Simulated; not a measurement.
# CH₇AlOSi: single points with varied inputs

How do the results and run time of CH₇AlOSi respond when the settings are drawn wide?

The runs use an electronic-structure code, Gaussian basis; the settings change from run to run.

**1. The molecule**

An earlier PBE0-D4 in a triple-zeta def2 set relaxation fixed the geometry.

SMILES `CO[SiH2][AlH2]`, 11 atoms, charge 0, spin multiplicity 1.

Atoms are counted from 1 here; the program's logs count them from 0.

Bond lengths: C1–O2 1.409 Å, C1–H5 1.092 Å, C1–H6 1.097 Å, C1–H7 1.097 Å, O2–Si3 1.654 Å, Si3–Al4 2.459 Å, Si3–H8 1.500 Å, Si3–H9 1.500 Å, Al4–H10 1.588 Å, Al4–H11 1.591 Å. Angles: O2–C1–H5 108.4°, O2–C1–H6 111.4°, O2–C1–H7 111.4°, H5–C1–H6 108.6°, H5–C1–H7 108.6°, H6–C1–H7 108.4°, C1–O2–Si3 121.6°, O2–Si3–Al4 108.9°, O2–Si3–H8 109.6°, O2–Si3–H9 109.5°, Al4–Si3–H8 112.1°, Al4–Si3–H9 112.1°, H8–Si3–H9 104.5°, Si3–Al4–H10 122.1°, Si3–Al4–H11 118.8°, H10–Al4–H11 119.1°.

**2. PBEsol/6-31G**

Set apart from the defaults: D4 dispersion.

Input file in.yaml:

```yaml
crystal:
  periodic: [false, false, false]
  atoms:
    - {symbol: C, position_ang: [0.658438, 1.980611, -0.380575]}
    - {symbol: O, position_ang: [-0.088620, 0.791662, -0.494169]}
    - {symbol: Si, position_ang: [0.220458, -0.519978, 0.465606]}
    - {symbol: Al, position_ang: [-1.348423, -2.320697, -0.117992]}
    - {symbol: H, position_ang: [0.272192, 2.701010, -1.104017]}
    - {symbol: H, position_ang: [1.720375, 1.807703, -0.592870]}
    - {symbol: H, position_ang: [0.571899, 2.413457, 0.623378]}
    - {symbol: H, position_ang: [1.650751, -0.939946, 0.297392]}
    - {symbol: H, position_ang: [0.113207, -0.122519, 1.908177]}
    - {symbol: H, position_ang: [-2.446901, -2.147060, -1.251021]}
    - {symbol: H, position_ang: [-1.257977, -3.701341, 0.666691]}
basis:
  gaussian: {orbitals: 6-31G}
hamiltonian: {xc: {name: PBEsol}, dispersion: d4}
```

On the command line:

```
dft run in.yaml --threads 2 --pin off --events-out ev --progress --plain --max-ram 4352MiB
```

Output:

```text
Functional definition: PBEsol
  name "PBEsol"
  cite "Perdew et al., Phys. Rev. Lett. 100, 136406 (2008) doi:10.1103/PhysRevLett.100.136406"
  cite "Perdew, Burke & Ernzerhof, Phys. Rev. Lett. 77, 3865 (1996) doi:10.1103/PhysRevLett.77.3865"
  parent pbesol
  exchange = pbesol_x
  correlation = pbesol_c
704 factors; integrals over basis functions are off by at most 2.0e-4 eV
mean field evaluation 1: about -17611.4866 eV, gradient 5.1e1 eV
mean field evaluation 2: about -17537.6005 eV, gradient 1.5e2 eV
mean field evaluation 4: about -17616.8677 eV, gradient 1.1e1 eV
mean field evaluation 8: about -17617.1567 eV, gradient 6.6e-1 eV
mean field evaluation 16: about -17617.1584 eV, gradient 4.6e-5 eV
mean field -17617.15843432 eV, -647.4186311224 hartree, gradient 4.6e-5 eV, S^2 0.000000; 0 other end points of the search recorded, 0 dependent functions left out
reference -17617.15848071 eV, -647.4186328270 hartree; 24, 24 occupied and 34, 34 virtual orbitals, 704 factors
Total energy: -17617.22714785 eV, -647.4211562981 hartree
```

Run time: 1.1 s. Hardware: 2 threads of Arm Neoverse V1, shared host.

**3. B2PLYP/def2-SVP**

This run has multiplicity 3.

Edit in.yaml of step 2 so:

```diff
@@ -15,3 +15,5 @@
 basis:
-  gaussian: {orbitals: 6-31G}
-hamiltonian: {xc: {name: PBEsol}, dispersion: d4}
+  gaussian: {orbitals: def2-SVP}
+magnetization: {spin_polarized: true, initial_magnetization: 2}
+hamiltonian: {xc: {name: B2PLYP}}
+output: {forces: true}
```

The command is unchanged.

Output:

```text
Functional definition: B2PLYP
  name "B2PLYP"
  cite "Grimme, J. Chem. Phys. 124, 034108 (2006) doi:10.1063/1.2148954"
  cite "Becke, Phys. Rev. A 38, 3098 (1988) doi:10.1103/PhysRevA.38.3098"
  cite "Lee, Yang & Parr, Phys. Rev. B 37, 785 (1988) doi:10.1103/PhysRevB.37.785"
  parameter a = 0.53
  parameter c = 0.27
  exchange = (1 - a)*b88_x + a*exact_x
  correlation = (1 - c)*lyp_c + c*(mp2_os + mp2_ss)
961 factors; integrals over basis functions are off by at most 1.4e-3 eV
mean field evaluation 1: about -17644.5172 eV, gradient 2.5e1 eV
mean field evaluation 2: about -17644.5183 eV, gradient 2.5e1 eV
mean field evaluation 4: about -17647.2058 eV, gradient 3.2e0 eV
mean field evaluation 8: about -17647.2642 eV, gradient 1.2e-1 eV
mean field evaluation 16: about -17647.2650 eV, gradient 1.4e-3 eV
mean field evaluation 32: about -17647.2319 eV, gradient 1.4e0 eV
mean field -17647.26496600 eV, -648.5250257548 hartree, gradient 4.3e-6 eV, S^2 2.004391; 2 other end points of the search recorded, 0 dependent functions left out
12 core orbitals not correlated: weight in the atoms' cores, before any rotation towards them, 1.000 or more for the frozen orbitals, at most 0.000 for the correlated occupied ones
reference -17647.26515549 eV, -648.5250327182 hartree; 13, 11 occupied and 74, 76 virtual orbitals, 961 factors
second order -16.20425103 eV of doubles, -0.00000000 eV of singles
the calculation of the forces begins
Total energy: -17651.64030327 eV, -648.6858164335 hartree
Atom 0 at     0.658438     1.980611    -0.380575 Å, force     0.056105     0.252261    -0.071149 eV/Å
Atom 1 at    -0.088620     0.791662    -0.494169 Å, force    -0.279466    -0.701868     0.085606 eV/Å
Atom 2 at     0.220458    -0.519978     0.465606 Å, force     1.047522     1.133433     0.428048 eV/Å
Atom 3 at    -1.348423    -2.320697    -0.117992 Å, force    -1.230593    -1.278414    -0.527844 eV/Å
Atom 4 at     0.272192     2.701010    -1.104017 Å, force    -0.071779     0.133850    -0.134713 eV/Å
Atom 5 at     1.720375     1.807703    -0.592870 Å, force     0.203825    -0.014264    -0.063287 eV/Å
Atom 6 at     0.571899     2.413457     0.623378 Å, force    -0.028012     0.108978     0.181706 eV/Å
Atom 7 at     1.650751    -0.939946     0.297392 Å, force    -0.134451    -0.287844    -0.194683 eV/Å
Atom 8 at     0.113207    -0.122519     1.908177 Å, force    -0.319131    -0.186347     0.000734 eV/Å
Atom 9 at    -2.446901    -2.147060    -1.251021 Å, force     0.246421     0.559054    -0.047260 eV/Å
Atom 10 at    -1.257977    -3.701341     0.666691 Å, force     0.509559     0.281160     0.342843 eV/Å
Dipole moment:     0.585913     0.675331     0.217362 e Å
```

Run time: 13 s. Hardware: 2 threads of Arm Neoverse V1, shared host.

Largest force 1.851 eV/Å, dipole 4.42 D, ⟨S²⟩ 2.004.

**4. PBEsol/aug-cc-pVDZ**

Set apart from the defaults: D4 dispersion.

Edit in.yaml of step 3 so:

```diff
@@ -15,5 +15,4 @@
 basis:
-  gaussian: {orbitals: def2-SVP}
-magnetization: {spin_polarized: true, initial_magnetization: 2}
-hamiltonian: {xc: {name: B2PLYP}}
+  gaussian: {orbitals: aug-cc-pVDZ}
+hamiltonian: {xc: {name: PBEsol}, dispersion: d4}
 output: {forces: true}
```

Same command.

Output:

```text
Functional definition: PBEsol
  name "PBEsol"
  cite "Perdew et al., Phys. Rev. Lett. 100, 136406 (2008) doi:10.1103/PhysRevLett.100.136406"
  cite "Perdew, Burke & Ernzerhof, Phys. Rev. Lett. 77, 3865 (1996) doi:10.1103/PhysRevLett.77.3865"
  parent pbesol
  exchange = pbesol_x
  correlation = pbesol_c
1514 factors; their error is unknown
mean field evaluation 1: about -17611.8826 eV, gradient 6.1e1 eV
mean field evaluation 2: about -17520.7557 eV, gradient 1.8e2 eV
mean field evaluation 4: about -17620.3934 eV, gradient 1.4e1 eV
mean field evaluation 8: about -17620.8126 eV, gradient 2.3e-1 eV
mean field evaluation 16: about -17620.7460 eV, gradient 8.3e-5 eV
mean field -17620.74597517 eV, -647.5504708171 hartree, gradient 2.0e-5 eV, S^2 0.000000; 0 other end points of the search recorded, 0 dependent functions left out
the calculation of the forces begins
reference -17620.74607729 eV, -647.5504745698 hartree; 24, 24 occupied and 139, 139 virtual orbitals, 1514 factors
Total energy: -17620.81474444 eV, -647.5529980409 hartree
Atom 0 at     0.658438     1.980611    -0.380575 Å, force    -0.057364    -0.199395     0.045420 eV/Å
Atom 1 at    -0.088620     0.791662    -0.494169 Å, force    -0.599903     0.910791    -1.033518 eV/Å
Atom 2 at     0.220458    -0.519978     0.465606 Å, force    -0.036312    -1.227748     0.586871 eV/Å
Atom 3 at    -1.348423    -2.320697    -0.117992 Å, force     0.147662     0.182071     0.049575 eV/Å
Atom 4 at     0.272192     2.701010    -1.104017 Å, force    -0.202247     0.370007    -0.375762 eV/Å
Atom 5 at     1.720375     1.807703    -0.592870 Å, force     0.564226    -0.077184    -0.110931 eV/Å
Atom 6 at     0.571899     2.413457     0.623378 Å, force    -0.038366     0.240373     0.526278 eV/Å
Atom 7 at     1.650751    -0.939946     0.297392 Å, force     0.414775    -0.117562    -0.045005 eV/Å
Atom 8 at     0.113207    -0.122519     1.908177 Å, force    -0.025889     0.116448     0.416395 eV/Å
Atom 9 at    -2.446901    -2.147060    -1.251021 Å, force    -0.191489     0.037140    -0.201495 eV/Å
Atom 10 at    -1.257977    -3.701341     0.666691 Å, force     0.024908    -0.234942     0.142170 eV/Å
Dipole moment:     0.100738     0.113190     0.039070 e Å
```

Wall time 4.5 s (2 threads of Arm Neoverse V1, shared host).

Largest force 1.503 eV/Å, dipole 0.75 D.

**5. HSE06/STO-3G**

This run has charge -1, multiplicity 2, restricted open-shell orbitals.

Edit in.yaml of step 4 so:

```diff
@@ -15,4 +15,6 @@
 basis:
-  gaussian: {orbitals: aug-cc-pVDZ}
-hamiltonian: {xc: {name: PBEsol}, dispersion: d4}
+  gaussian: {orbitals: STO-3G}
+total_charge: -1
+magnetization: {spin_polarized: false, initial_magnetization: 1}
+hamiltonian: {xc: {name: HSE06}}
 output: {forces: true}
```

Same command.

Output:

```text
Functional definition: HSE06
  name "HSE06"
  cite "Heyd, Scuseria & Ernzerhof, J. Chem. Phys. 118, 8207 (2003) doi:10.1063/1.1564060"
  cite "Krukau, Vydrov, Izmaylov & Scuseria, J. Chem. Phys. 125, 224106 (2006) doi:10.1063/1.2404663"
  cite "Heyd & Scuseria, J. Chem. Phys. 120, 7274 (2004) doi:10.1063/1.1668634"
  cite "Ernzerhof & Perdew, J. Chem. Phys. 109, 3313 (1998) doi:10.1063/1.476928"
  cite "Perdew, Burke & Ernzerhof, Phys. Rev. Lett. 77, 3865 (1996) doi:10.1103/PhysRevLett.77.3865"
  parent pbe
  parameter a = 0.25
  parameter omega = 0.11/bohr
  # The whole range is PBE's own exchange, as in plane waves. The composition of these papers is wPBEh.
  exchange = pbe_x - a*pbe_x_sr(omega) + a*exact_x_sr(omega)
  correlation = pbe_c
426 factors; integrals over basis functions are off by at most 3.8e-5 eV
79 factors; integrals over basis functions are off by at most 2.2e-7 eV
mean field evaluation 1: about -17440.8967 eV, gradient 2.5e1 eV
mean field evaluation 2: about -17440.8705 eV, gradient 2.5e1 eV
mean field evaluation 4: about -17442.6832 eV, gradient 1.6e1 eV
mean field evaluation 8: about -17443.6544 eV, gradient 2.4e-2 eV
mean field evaluation 16: about -17443.6528 eV, gradient 1.8e-5 eV
mean field -17443.65284794 eV, -641.0424184294 hartree, gradient 1.8e-5 eV, S^2 0.750000; 0 other end points of the search recorded, 0 dependent functions left out
the calculation of the forces begins
reference -17443.65287315 eV, -641.0424193558 hartree; 25, 24 occupied and 10, 11 virtual orbitals, 426 factors
Total energy: -17443.65287315 eV, -641.0424193558 hartree
Atom 0 at     0.658438     1.980611    -0.380575 Å, force    -0.041065    -0.930522     0.433628 eV/Å
Atom 1 at    -0.088620     0.791662    -0.494169 Å, force    -1.219491     1.419961    -1.883070 eV/Å
Atom 2 at     0.220458    -0.519978     0.465606 Å, force    -1.644606    -5.096078     1.017337 eV/Å
Atom 3 at    -1.348423    -2.320697    -0.117992 Å, force     0.398133     0.459552     0.138970 eV/Å
Atom 4 at     0.272192     2.701010    -1.104017 Å, force    -0.101428     0.648315    -0.420655 eV/Å
Atom 5 at     1.720375     1.807703    -0.592870 Å, force     0.855923     0.348915    -0.051992 eV/Å
Atom 6 at     0.571899     2.413457     0.623378 Å, force     0.249749     0.667664     0.586585 eV/Å
Atom 7 at     1.650751    -0.939946     0.297392 Å, force    -0.200850     0.881775     0.395475 eV/Å
Atom 8 at     0.113207    -0.122519     1.908177 Å, force     0.710771     0.399228    -0.558743 eV/Å
Atom 9 at    -2.446901    -2.147060    -1.251021 Å, force     0.957558    -0.007538     0.918175 eV/Å
Atom 10 at    -1.257977    -3.701341     0.666691 Å, force     0.035307     1.208727    -0.575709 eV/Å
Dipole moment:     0.765509     1.312065     0.066065 e Å
```

Wall time 1.8 s (2 threads of Arm Neoverse V1, shared host).

Largest force 5.451 eV/Å.

**6. r2SCANh/aug-cc-pVDZ**

Set apart from the defaults: atoms shaken by 0.08 Å, D3(BJ) with three-body dispersion.

Input file in.yaml:

```yaml
crystal:
  periodic: [false, false, false]
  atoms:
    - {symbol: C, position_ang: [0.559173, 1.876380, -0.286608]}
    - {symbol: O, position_ang: [0.064965, 0.793292, -0.443447]}
    - {symbol: Si, position_ang: [0.213779, -0.404560, 0.440393]}
    - {symbol: Al, position_ang: [-1.344643, -2.311989, -0.149956]}
    - {symbol: H, position_ang: [0.241284, 2.666549, -1.183626]}
    - {symbol: H, position_ang: [1.767170, 1.710741, -0.542413]}
    - {symbol: H, position_ang: [0.640343, 2.470901, 0.555526]}
    - {symbol: H, position_ang: [1.532112, -0.853403, 0.390458]}
    - {symbol: H, position_ang: [0.062760, -0.149276, 1.863765]}
    - {symbol: H, position_ang: [-2.460666, -2.089035, -1.324061]}
    - {symbol: H, position_ang: [-1.265944, -3.699946, 0.625299]}
basis:
  gaussian: {orbitals: aug-cc-pVDZ}
hamiltonian: {xc: {name: r2SCANh}, dispersion: d3bjatm}
output: {forces: true}
```

Same command.

Output:

```text
Functional definition: r2SCANh
  name "r2SCANh"
  cite "Bursch, Neugebauer, Ehlert & Grimme, J. Chem. Phys. 156, 134105 (2022) doi:10.1063/5.0086040"
  cite "Furness, Kaplan, Ning, Perdew & Sun, J. Phys. Chem. Lett. 11, 8208 (2020) doi:10.1021/acs.jpclett.0c02405"
  cite "Furness, Kaplan, Ning, Perdew & Sun, J. Phys. Chem. Lett. 11, 9248 (2020) doi:10.1021/acs.jpclett.0c03077"
  parent r2scan
  parameter a = 0.1
  parameter k0 = 0.174
  parameter k1 = 0.065
  parameter a1 = 4.9479
  exchange = (1 - a)*r2scan_x(k0 = k0, k1 = k1, a1 = a1) + a*exact_x
  correlation = r2scan_c
1593 factors; integrals over basis functions are off by at most 5.8e-4 eV
mean field evaluation 1: about -17658.5244 eV, gradient 6.0e1 eV
mean field evaluation 2: about -17607.8450 eV, gradient 1.4e2 eV
mean field evaluation 4: about -17666.0931 eV, gradient 8.9e0 eV
mean field evaluation 8: about -17666.2733 eV, gradient 3.2e-1 eV
mean field evaluation 16: about -17666.2736 eV, gradient 4.2e-5 eV
mean field -17666.27357190 eV, -649.2235791370 hartree, gradient 4.2e-5 eV, S^2 0.000000; 0 other end points of the search recorded, 0 dependent functions left out
the calculation of the forces begins
reference -17666.27360526 eV, -649.2235803631 hartree; 24, 24 occupied and 139, 139 virtual orbitals, 1593 factors
Total energy: -17666.33510083 eV, -649.2258402835 hartree
Atom 0 at     0.559173     1.876380    -0.286608 Å, force     8.473466    10.941340    -5.706360 eV/Å
Atom 1 at     0.064965     0.793292    -0.443447 Å, force    -7.234280    -3.306713    -4.879983 eV/Å
Atom 2 at     0.213779    -0.404560     0.440393 Å, force    -1.517512    -8.111616     4.376377 eV/Å
Atom 3 at    -1.344643    -2.311989    -0.149956 Å, force    -0.081439     0.594950    -0.342184 eV/Å
Atom 4 at     0.241284     2.666549    -1.183626 Å, force     0.600720    -1.578981     2.054813 eV/Å
Atom 5 at     1.767170     1.710741    -0.542413 Å, force    -1.825698     1.087467     0.481090 eV/Å
Atom 6 at     0.640343     2.470901     0.555526 Å, force    -0.856663     0.737553     2.921176 eV/Å
Atom 7 at     1.532112    -0.853403     0.390458 Å, force     2.420198    -0.755953    -0.236179 eV/Å
Atom 8 at     0.062760    -0.149276     1.863765 Å, force    -0.290267     0.546289     0.979045 eV/Å
Atom 9 at    -2.460666    -2.089035    -1.324061 Å, force     0.298834    -0.148788     0.347456 eV/Å
Atom 10 at    -1.265944    -3.699946     0.625299 Å, force     0.012642    -0.005548     0.004747 eV/Å
Dipole moment:    -0.017985     0.042369     0.071348 e Å
```

Wall time 11 s (2 threads of Arm Neoverse V1, shared host).

Largest force 14.969 eV/Å, dipole 0.41 D.

**7. wB97/aug-cc-pVDZ**

Input file in.yaml:

```yaml
crystal:
  periodic: [false, false, false]
  atoms:
    - {symbol: C, position_ang: [0.658438, 1.980611, -0.380575]}
    - {symbol: O, position_ang: [-0.088620, 0.791662, -0.494169]}
    - {symbol: Si, position_ang: [0.220458, -0.519978, 0.465606]}
    - {symbol: Al, position_ang: [-1.348423, -2.320697, -0.117992]}
    - {symbol: H, position_ang: [0.272192, 2.701010, -1.104017]}
    - {symbol: H, position_ang: [1.720375, 1.807703, -0.592870]}
    - {symbol: H, position_ang: [0.571899, 2.413457, 0.623378]}
    - {symbol: H, position_ang: [1.650751, -0.939946, 0.297392]}
    - {symbol: H, position_ang: [0.113207, -0.122519, 1.908177]}
    - {symbol: H, position_ang: [-2.446901, -2.147060, -1.251021]}
    - {symbol: H, position_ang: [-1.257977, -3.701341, 0.666691]}
basis:
  gaussian: {orbitals: aug-cc-pVDZ}
hamiltonian: {xc: {name: wB97}}
output: {forces: true}
```

Launched as before.

Output:

```text
Functional definition: wB97
  name "wB97"
  cite "Chai & Head-Gordon, J. Chem. Phys. 128, 084106 (2008) doi:10.1063/1.2834918"
  cite "Becke, J. Chem. Phys. 107, 8554 (1997) doi:10.1063/1.475007"
  parameter omega = 0.4/bohr
  parameter cx1 = 1.13116
  parameter cx2 = -2.74915
  parameter cx3 = 12.0900
  parameter cx4 = -5.71642
  parameter css1 = -2.55352
  parameter css2 = 11.8926
  parameter css3 = -26.9452
  parameter css4 = 17.0927
  parameter cos1 = 3.99051
  parameter cos2 = -17.0066
  parameter cos3 = 1.07292
  parameter cos4 = 8.88211
  # The coefficients of nought are those of the uniform gas.
  exchange = spin_sum(e_x_unif_sr(omega)*poly(b97_u_x, 1, cx1, cx2, cx3, cx4)) + exact_x_lr(omega)
  correlation = spin_sum(e_c_pw_same_spin*poly(b97_u_same, 1, css1, css2, css3, css4))
      + integral(e_c_pw_opposite_spin*poly(b97_u_opposite, 1, cos1, cos2, cos3, cos4))
1514 factors; their error is unknown
825 factors; integrals over basis functions are off by at most 9.8e-6 eV
mean field evaluation 1: about -17667.7784 eV, gradient 4.3e1 eV
mean field evaluation 2: about -17667.7051 eV, gradient 4.7e1 eV
mean field evaluation 4: about -17671.6603 eV, gradient 1.7e0 eV
mean field evaluation 8: about -17671.6709 eV, gradient 5.3e-2 eV
mean field evaluation 16: about -17671.6030 eV, gradient 2.7e-5 eV
mean field -17671.60303948 eV, -649.4194334581 hartree, gradient 2.6e-5 eV, S^2 0.000000; 0 other end points of the search recorded, 0 dependent functions left out
the calculation of the forces begins
reference -17671.60301564 eV, -649.4194325821 hartree; 24, 24 occupied and 139, 139 virtual orbitals, 1514 factors
Total energy: -17671.60301564 eV, -649.4194325821 hartree
Atom 0 at     0.658438     1.980611    -0.380575 Å, force     0.065303     0.091135     0.015517 eV/Å
Atom 1 at    -0.088620     0.791662    -0.494169 Å, force    -0.475625     0.859415    -0.888630 eV/Å
Atom 2 at     0.220458    -0.519978     0.465606 Å, force     0.122609    -1.211153     0.730355 eV/Å
Atom 3 at    -1.348423    -2.320697    -0.117992 Å, force     0.004169     0.013382    -0.001422 eV/Å
Atom 4 at     0.272192     2.701010    -1.104017 Å, force    -0.085912     0.170785    -0.166611 eV/Å
Atom 5 at     1.720375     1.807703    -0.592870 Å, force     0.258382    -0.061268    -0.059154 eV/Å
Atom 6 at     0.571899     2.413457     0.623378 Å, force    -0.036741     0.094049     0.252468 eV/Å
Atom 7 at     1.650751    -0.939946     0.297392 Å, force     0.161642    -0.024007    -0.038225 eV/Å
Atom 8 at     0.113207    -0.122519     1.908177 Å, force    -0.018621     0.071295     0.150377 eV/Å
Atom 9 at    -2.446901    -2.147060    -1.251021 Å, force    -0.002046     0.009687    -0.007406 eV/Å
Atom 10 at    -1.257977    -3.701341     0.666691 Å, force     0.006840    -0.013322     0.012731 eV/Å
Dipole moment:     0.115743     0.108506     0.055719 e Å
```

It took 12 s on 2 threads of Arm Neoverse V1, shared host.

Largest force 1.420 eV/Å, dipole 0.81 D.

**8. PBE-QIDH/6-31G**

This run has charge +1, multiplicity 2, density fitting with cc-pVTZ-jkfit.

Edit in.yaml of step 7 so:

```diff
@@ -15,4 +15,6 @@
 basis:
-  gaussian: {orbitals: aug-cc-pVDZ}
-hamiltonian: {xc: {name: wB97}}
+  gaussian: {orbitals: 6-31G, fitting: {mean_field: cc-pVTZ-jkfit}}
+total_charge: 1
+magnetization: {spin_polarized: true, initial_magnetization: 1}
+hamiltonian: {xc: {name: PBE-QIDH}}
 output: {forces: true}
```

The command is unchanged.

Output:

```text
Functional definition: PBE-QIDH
  name "PBE-QIDH"
  cite "Brémond, Sancho-García, Pérez-Jiménez & Adamo, J. Chem. Phys. 141, 031101 (2014) doi:10.1063/1.4890314"
  cite "Perdew, Burke & Ernzerhof, Phys. Rev. Lett. 77, 3865 (1996) doi:10.1103/PhysRevLett.77.3865"
  parameter a = 3^(-1/3)
  parameter c = 1/3
  exchange = (1 - a)*pbe_x + a*exact_x
  correlation = (1 - c)*pbe_c + c*(mp2_os + mp2_ss)
610 factors; integrals over basis functions are off by at most 1.9e-3 eV
mean field evaluation 1: about -17630.6579 eV, gradient 3.9e1 eV
mean field evaluation 2: about -17630.6570 eV, gradient 3.9e1 eV
mean field evaluation 4: about -17636.8290 eV, gradient 9.9e0 eV
mean field evaluation 8: about -17637.3666 eV, gradient 1.8e-1 eV
mean field evaluation 16: about -17637.3694 eV, gradient 3.0e-3 eV
mean field evaluation 32: about -17636.7199 eV, gradient 7.9e0 eV
mean field -17637.36938911 eV, -648.1613700113 hartree, gradient 8.6e-6 eV, S^2 0.757289; 6 other end points of the search recorded, 0 dependent functions left out
12 core orbitals not correlated: weight in the atoms' cores, before any rotation towards them, 1.000 or more for the frozen orbitals, at most 0.000 for the correlated occupied ones
reference -17637.36940309 eV, -648.1613705253 hartree; 12, 11 occupied and 34, 35 virtual orbitals, 610 factors
second order -9.46193981 eV of doubles, -0.00000000 eV of singles
the calculation of the forces begins
Total energy: -17640.52338303 eV, -648.2772771501 hartree
Atom 0 at     0.658438     1.980611    -0.380575 Å, force     0.886603     2.594470    -0.445684 eV/Å
Atom 1 at    -0.088620     0.791662    -0.494169 Å, force    -0.739197    -1.086462    -0.178981 eV/Å
Atom 2 at     0.220458    -0.519978     0.465606 Å, force     1.973242     0.973979     1.405840 eV/Å
Atom 3 at    -1.348423    -2.320697    -0.117992 Å, force    -1.644059    -1.853159    -0.629419 eV/Å
Atom 4 at     0.272192     2.701010    -1.104017 Å, force     0.057608    -0.197789     0.151504 eV/Å
Atom 5 at     1.720375     1.807703    -0.592870 Å, force    -0.201239    -0.096147    -0.062865 eV/Å
Atom 6 at     0.571899     2.413457     0.623378 Å, force    -0.129243    -0.129403    -0.137443 eV/Å
Atom 7 at     1.650751    -0.939946     0.297392 Å, force    -0.136530    -0.671174    -0.513394 eV/Å
Atom 8 at     0.113207    -0.122519     1.908177 Å, force    -0.764542    -0.330741     0.149658 eV/Å
Atom 9 at    -2.446901    -2.147060    -1.251021 Å, force     0.167502     0.619378    -0.153947 eV/Å
Atom 10 at    -1.257977    -3.701341     0.666691 Å, force     0.529854     0.177046     0.414733 eV/Å
Dipole moment:    -0.007886    -0.616342     0.303698 e Å
```

Wall time 11 s (2 threads of Arm Neoverse V1, shared host).

Largest force 2.778 eV/Å, ⟨S²⟩ 0.757.

[end of part 1 of 2]
